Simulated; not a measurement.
Wanted: the native input for a run.

```yaml
Task: relaxation of cell and atoms
Functional: PBEsol
Dispersion: D3(BJ)
Potentials_or_basis: built-in PAW
Cutoff: "420 eV (not typed: the program's choice for these potentials)"
k_mesh: 7 × 7 × 7
Occupations: fermi-dirac, width 0.05 eV
Spin: no spin polarisation
```

The system is Ti3Ag.

```
CELL_PARAMETERS angstrom
4.18700 0.00000 0.00000
0.00000 4.18700 0.00000
0.00000 0.00000 3.95000
ATOMIC_POSITIONS crystal
Ag 0.00000 0.00000 0.00000
Ti 0.50000 0.50000 0.00000
Ti 0.50000 0.00000 0.50000
Ti 0.00000 0.50000 0.50000
```

The input as run:

input.yaml

```yaml
crystal:
  lattice:
    - [4.187, 0.0, 0.0]
    - [0.0, 4.187, 0.0]
    - [0.0, 0.0, 3.95]
  atoms:
    - { symbol: Ag, position: [0.0, 0.0, 0.0] }
    - { symbol: Ti, position: [0.5, 0.5, 0.0] }
    - { symbol: Ti, position: [0.5, 0.0, 0.5] }
    - { symbol: Ti, position: [0.0, 0.5, 0.5] }
hamiltonian:
  xc: pbesol
  pseudopotentials: { kind: paw }
  dispersion: d3bj
kpoints:
  mp_grid: { grid: [7, 7, 7] }
scf:
  occupations: { method: fermi_dirac, width: 0.05 }
output:
  forces: true
  stress: true
  eigenvalues: true
relax:
  f_tol: 0.01
  max_steps: 40
  cell: { stress_tol: 0.05 }
```

Potentials or basis: built-in PAW.

The run is started by

```bash
$ dft run input.yaml --threads 2 --pin off --max-ram 5632MiB --backend cpu --events-out ev --progress --plain --runs-dir out
```

It gave:

```
Relaxed volume                         : 15.67 Å³/atom
Relaxed cell                           : a = 3.973 Å, b = 3.973 Å, c = 3.973 Å, α = 90.00°, β = 90.00°, γ = 90.00°
Space group after relaxing (to 0.05 Å) : Pm-3m (No. 221)
Energy gained by relaxing              : 68.0 meV/atom
Ionic steps                            : 7
Pressure after relaxing                : 0.0 GPa
Band gap on the k mesh                 : none (metal or under the smearing width)
```

Caveat: the plane-wave basis is chosen anew once the cell has moved, so the energies of steps on either side of that aren't comparable; pairwise dispersion overbinds metals, which lowers pressure and volume; the PAW data sets come from PBE, with cores solved anew for the run's functional, which leaves a small shift of forces and pressure.

Run time: 11 s on 2 threads of Intel(R) Xeon(R) 6975P-C (Granite Rapids) (shared host), peak memory 0.43 GiB.
